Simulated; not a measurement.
# C₂H₆ClIn: single points with varied inputs

Aim: run C₂H₆ClIn under a spread of inputs, and see what each costs and gives.

The runs use an electronic-structure code, Gaussian basis; the settings change from run to run.

## 1. The geometry

An earlier PBE0-D4 in a triple-zeta def2 set relaxation fixed the geometry. In takes a core potential in def2 sets; no spin-orbit term is included.

10 atoms, charge 0, spin multiplicity 1.

Atoms are counted from 1 here; the program's logs count them from 0.

Bond lengths: C1–C2 1.521 Å, C1–H5 1.095 Å, C1–H6 1.092 Å, C1–H7 1.092 Å, C2–In3 2.148 Å, C2–H8 1.094 Å, C2–H9 1.094 Å, In3–Cl4 2.362 Å, In3–H10 1.711 Å. Angles: C2–C1–H5 111.0°, C2–C1–H6 111.9°, C2–C1–H7 111.9°, H5–C1–H6 107.6°, H5–C1–H7 107.6°, H6–C1–H7 106.6°, C1–C2–In3 113.9°, C1–C2–H8 111.6°, C1–C2–H9 111.5°, In3–C2–H8 106.7°, In3–C2–H9 106.7°, H8–C2–H9 106.0°, C2–In3–Cl4 110.6°, C2–In3–H10 138.4°, Cl4–In3–H10 111.1°.

## 2. r2SCAN50/def2-TZVPD

Set apart from the defaults: the search for lower states set to light.

Contents of in.yaml:

```yaml
crystal:
  periodic: [false, false, false]
  atoms:
    - {symbol: C, position_ang: [-1.293291, 0.195156, 0.253025]}
    - {symbol: C, position_ang: [0.081639, -0.141550, 0.808331]}
    - {symbol: In, position_ang: [1.632154, -0.187944, -0.677468]}
    - {symbol: Cl, position_ang: [0.748419, 0.293399, -2.814020]}
    - {symbol: H, position_ang: [-2.045252, 0.204118, 1.048410]}
    - {symbol: H, position_ang: [-1.309212, 1.175163, -0.227954]}
    - {symbol: H, position_ang: [-1.616124, -0.526929, -0.499515]}
    - {symbol: H, position_ang: [0.396202, 0.580066, 1.568255]}
    - {symbol: H, position_ang: [0.088300, -1.119357, 1.299138]}
    - {symbol: H, position_ang: [3.317155, -0.472121, -0.758202]}
basis:
  gaussian: {orbitals: def2-TZVPD}
hamiltonian: {xc: {name: r2SCAN50}}
scf: {lower_state_search: light}
```

Started as:

```console
dft run in.yaml --threads 4 --pin off --events-out ev --progress --plain --max-ram 10444MiB
```

Standard output:

```text
Functional definition: r2SCAN50
  name "r2SCAN50"
  cite "Bursch, Neugebauer, Ehlert & Grimme, J. Chem. Phys. 156, 134105 (2022) doi:10.1063/5.0086040"
  cite "Furness, Kaplan, Ning, Perdew & Sun, J. Phys. Chem. Lett. 11, 8208 (2020) doi:10.1021/acs.jpclett.0c02405"
  cite "Furness, Kaplan, Ning, Perdew & Sun, J. Phys. Chem. Lett. 11, 9248 (2020) doi:10.1021/acs.jpclett.0c03077"
  parent r2scan
  parameter a = 0.5
  parameter k0 = 0.174
  parameter k1 = 0.065
  parameter a1 = 4.9479
  exchange = (1 - a)*r2scan_x(k0 = k0, k1 = k1, a1 = a1) + a*exact_x
  correlation = r2scan_c
1648 factors; their error is unknown
mean field evaluation 1: about -19862.4654 eV, gradient 4.9e1 eV
mean field evaluation 2: about -19862.5717 eV, gradient 4.7e1 eV
mean field evaluation 4: about -19868.1761 eV, gradient 1.7e0 eV
mean field evaluation 8: about -19868.1835 eV, gradient 9.6e-2 eV
mean field evaluation 16: about -19868.3185 eV, gradient 1.0e-4 eV
mean field -19868.31852014 eV, -730.1472383850 hartree, gradient 1.1e-5 eV, S^2 0.000000; 0 other end points of the search recorded, 0 dependent functions left out
reference -19868.31853406 eV, -730.1472388968 hartree; 28, 28 occupied and 202, 202 virtual orbitals, 1648 factors
Total energy: -19868.31853406 eV, -730.1472388968 hartree
```

It took 2.6 s on 4 threads of Intel Xeon 6975P-C, shared host; peak memory 0.56 GiB.

## 3. r2SCAN50/def2-SVPD

Options: atoms shaken by 0.15 Å, finite nuclei.

Contents of in.yaml:

```yaml
crystal:
  periodic: [false, false, false]
  atoms:
    - {symbol: C, position_ang: [-1.381932, 0.490010, 0.104285]}
    - {symbol: C, position_ang: [-0.067480, -0.332686, 0.543440]}
    - {symbol: In, position_ang: [1.758667, -0.073737, -0.583969]}
    - {symbol: Cl, position_ang: [0.594601, 0.146107, -2.937556]}
    - {symbol: H, position_ang: [-2.055270, 0.029155, 1.166256]}
    - {symbol: H, position_ang: [-1.279551, 1.302159, -0.151171]}
    - {symbol: H, position_ang: [-1.464386, -0.603603, -0.362096]}
    - {symbol: H, position_ang: [0.317352, 0.402808, 1.402229]}
    - {symbol: H, position_ang: [0.260341, -1.091083, 1.192204]}
    - {symbol: H, position_ang: [3.380037, -0.460448, -0.803726]}
basis:
  gaussian: {orbitals: def2-SVPD, nuclear_model: gaussian}
hamiltonian: {xc: {name: r2SCAN50}}
```

Launched as before.

Standard output, cut to the lines that bear on the results:

```text
Functional definition: r2SCAN50
  name "r2SCAN50"
  cite "Bursch, Neugebauer, Ehlert & Grimme, J. Chem. Phys. 156, 134105 (2022) doi:10.1063/5.0086040"
  cite "Furness, Kaplan, Ning, Perdew & Sun, J. Phys. Chem. Lett. 11, 8208 (2020) doi:10.1021/acs.jpclett.0c02405"
  cite "Furness, Kaplan, Ning, Perdew & Sun, J. Phys. Chem. Lett. 11, 9248 (2020) doi:10.1021/acs.jpclett.0c03077"
  parent r2scan
[...]
1529 factors; their error is unknown
[...]
mean field -19855.49815969 eV, -729.6760988284 hartree, gradient 1.9e-5 eV, S^2 0.000000; 0 other end points of the search recorded, 0 dependent functions left out
reference -19855.49817134 eV, -729.6760992569 hartree; 28, 28 occupied and 119, 119 virtual orbitals, 1529 factors
Total energy: -19855.49817134 eV, -729.6760992569 hartree
```

Run time: 1.5 s. Hardware: 4 threads of Intel Xeon 6975P-C, shared host; peak memory 0.36 GiB.

## 4. wPBEh/STO-3G

This run has charge -1, multiplicity 2, relativity set to none.

Contents of in.yaml:

```yaml
crystal:
  periodic: [false, false, false]
  atoms:
    - {symbol: C, position_ang: [-1.293291, 0.195156, 0.253025]}
    - {symbol: C, position_ang: [0.081639, -0.141550, 0.808331]}
    - {symbol: In, position_ang: [1.632154, -0.187944, -0.677468]}
    - {symbol: Cl, position_ang: [0.748419, 0.293399, -2.814020]}
    - {symbol: H, position_ang: [-2.045252, 0.204118, 1.048410]}
    - {symbol: H, position_ang: [-1.309212, 1.175163, -0.227954]}
    - {symbol: H, position_ang: [-1.616124, -0.526929, -0.499515]}
    - {symbol: H, position_ang: [0.396202, 0.580066, 1.568255]}
    - {symbol: H, position_ang: [0.088300, -1.119357, 1.299138]}
    - {symbol: H, position_ang: [3.317155, -0.472121, -0.758202]}
basis:
  gaussian: {orbitals: STO-3G}
total_charge: -1
magnetization: {spin_polarized: true, initial_magnetization: 1}
hamiltonian: {xc: {name: wPBEh}, pseudopotentials: {relativity: none}}
```

The command is unchanged.

Standard output, cut to the lines that bear on the results:

```text
Functional definition: wPBEh
  name "wPBEh"
  cite "Heyd, Scuseria & Ernzerhof, J. Chem. Phys. 118, 8207 (2003) doi:10.1063/1.1564060"
  cite "Krukau, Vydrov, Izmaylov & Scuseria, J. Chem. Phys. 125, 224106 (2006) doi:10.1063/1.2404663"
  cite "Heyd & Scuseria, J. Chem. Phys. 120, 7274 (2004) doi:10.1063/1.1668634"
  cite "Ernzerhof & Perdew, J. Chem. Phys. 109, 3313 (1998) doi:10.1063/1.476928"
  cite "Perdew, Burke & Ernzerhof, Phys. Rev. Lett. 77, 3865 (1996) doi:10.1103/PhysRevLett.77.3865"
  parent pbe
[...]
690 factors; integrals over basis functions are off by at most 6.0e-5 eV
82 factors; integrals over basis functions are off by at most 1.9e-7 eV
[...]
mean field -169209.36822080 eV, -6218.3295878853 hartree, gradient 2.6e-5 eV, S^2 0.757309; 0 other end points of the search recorded, 0 dependent functions left out
reference -169209.36824554 eV, -6218.3295887943 hartree; 43, 42 occupied and 9, 10 virtual orbitals, 690 factors
Total energy: -169209.36824554 eV, -6218.3295887943 hartree
```

Wall time 0.7 s (4 threads of Intel Xeon 6975P-C, shared host); peak memory 0.25 GiB.

⟨S²⟩ 0.757.

## 5. B3LYP/ANO-RCC-VTZP

Set apart from the defaults: atoms shaken by 0.08 Å, D3(BJ) with three-body dispersion.

Contents of in.yaml:

```yaml
crystal:
  periodic: [false, false, false]
  atoms:
    - {symbol: C, position_ang: [-1.272202, 0.185924, 0.182967]}
    - {symbol: C, position_ang: [0.072949, -0.219439, 0.902407]}
    - {symbol: In, position_ang: [1.556706, -0.211277, -0.636313]}
    - {symbol: Cl, position_ang: [0.804251, 0.264518, -2.745022]}
    - {symbol: H, position_ang: [-1.995904, 0.065818, 0.948632]}
    - {symbol: H, position_ang: [-1.257292, 1.119357, -0.058005]}
    - {symbol: H, position_ang: [-1.746658, -0.417102, -0.449136]}
    - {symbol: H, position_ang: [0.399531, 0.506503, 1.467618]}
    - {symbol: H, position_ang: [0.197429, -1.134084, 1.168499]}
    - {symbol: H, position_ang: [3.289209, -0.557286, -0.771520]}
basis:
  gaussian: {orbitals: ANO-RCC-VTZP}
hamiltonian: {xc: {name: B3LYP}, dispersion: d3bjatm}
```

Same command.

Standard output, cut to the lines that bear on the results:

```text
Functional definition: B3LYP
  name "B3LYP"
  cite "Stephens, Devlin, Chabalowski & Frisch, J. Phys. Chem. 98, 11623 (1994) doi:10.1021/j100096a001"
  cite "Becke, Phys. Rev. A 38, 3098 (1988) doi:10.1103/PhysRevA.38.3098"
  cite "Lee, Yang & Parr, Phys. Rev. B 37, 785 (1988) doi:10.1103/PhysRevB.37.785"
  cite "Vosko, Wilk & Nusair, Can. J. Phys. 58, 1200 (1980) doi:10.1139/p80-159"
[...]
1860 factors; their error is unknown
[...]
mean field -174765.55553092 eV, -6422.5157054132 hartree, gradient 2.1e-5 eV, S^2 0.000000; 0 other end points of the search recorded, 0 dependent functions left out
reference -174765.55587061 eV, -6422.5157178964 hartree; 42, 42 occupied and 204, 204 virtual orbitals, 1860 factors
Total energy: -174765.94461512 eV, -6422.5300039939 hartree
Relativity: scalar
```

Wall time 4.2 s (4 threads of Intel Xeon 6975P-C, shared host); peak memory 0.89 GiB.

## 6. PBE-QIDH/def2-SVP

This run has high accuracy.

Contents of in.yaml:

```yaml
crystal:
  periodic: [false, false, false]
  atoms:
    - {symbol: C, position_ang: [-1.293291, 0.195156, 0.253025]}
    - {symbol: C, position_ang: [0.081639, -0.141550, 0.808331]}
    - {symbol: In, position_ang: [1.632154, -0.187944, -0.677468]}
    - {symbol: Cl, position_ang: [0.748419, 0.293399, -2.814020]}
    - {symbol: H, position_ang: [-2.045252, 0.204118, 1.048410]}
    - {symbol: H, position_ang: [-1.309212, 1.175163, -0.227954]}
    - {symbol: H, position_ang: [-1.616124, -0.526929, -0.499515]}
    - {symbol: H, position_ang: [0.396202, 0.580066, 1.568255]}
    - {symbol: H, position_ang: [0.088300, -1.119357, 1.299138]}
    - {symbol: H, position_ang: [3.317155, -0.472121, -0.758202]}
basis:
  gaussian: {orbitals: def2-SVP}
hamiltonian: {xc: {name: PBE-QIDH}}
accuracy: high
output: {forces: true}
```

Launched as before.

Standard output, cut to the lines that bear on the results:

```text
Functional definition: PBE-QIDH
  name "PBE-QIDH"
  cite "Brémond, Sancho-García, Pérez-Jiménez & Adamo, J. Chem. Phys. 141, 031101 (2014) doi:10.1063/1.4890314"
  cite "Perdew, Burke & Ernzerhof, Phys. Rev. Lett. 77, 3865 (1996) doi:10.1103/PhysRevLett.77.3865"
[...]
2483 factors; integrals over basis functions are off by at most 8.6e-9 eV
[...]
mean field -19840.59482765 eV, -729.1284114779 hartree, gradient 2.1e-8 eV, S^2 0.000000; 0 other end points of the search recorded, 0 dependent functions left out
11 core orbitals not correlated: weight in the atoms' cores, before any rotation towards them, 1.000 or more for the frozen orbitals, at most 0.000 for the correlated occupied ones
reference -19840.59482899 eV, -729.1284115274 hartree; 17, 17 occupied and 74, 74 virtual orbitals, 2483 factors
second order -15.77963900 eV of doubles, -0.00000000 eV of singles
[...]
Atom 0 at    -1.293291     0.195156     0.253025 Å, force     0.130403    -0.039610     0.102351 eV/Å
Atom 1 at     0.081639    -0.141550     0.808331 Å, force    -0.048226     0.037785    -0.162645 eV/Å
Atom 2 at     1.632154    -0.187944    -0.677468 Å, force     0.085797    -0.007855    -0.044366 eV/Å
Atom 3 at     0.748419     0.293399    -2.814020 Å, force    -0.045829     0.022779    -0.097544 eV/Å
Atom 4 at    -2.045252     0.204118     1.048410 Å, force    -0.080868     0.003130     0.068465 eV/Å
Atom 5 at    -1.309212     1.175163    -0.227954 Å, force    -0.000661     0.113244    -0.052586 eV/Å
Atom 6 at    -1.616124    -0.526929    -0.499515 Å, force    -0.037653    -0.084627    -0.084194 eV/Å
Atom 7 at     0.396202     0.580066     1.568255 Å, force     0.015859     0.089390     0.127413 eV/Å
Atom 8 at     0.088300    -1.119357     1.299138 Å, force    -0.022018    -0.125992     0.094814 eV/Å
Atom 9 at     3.317155    -0.472121    -0.758202 Å, force     0.003196    -0.008242     0.048293 eV/Å
Dipole moment:     0.099930    -0.122143     0.684817 e Å
```

It took 6.5 s on 4 threads of Intel Xeon 6975P-C, shared host; peak memory 0.59 GiB.

Largest force 0.174 eV/Å, dipole 3.38 D.

(Continued in part 2 of 2.)
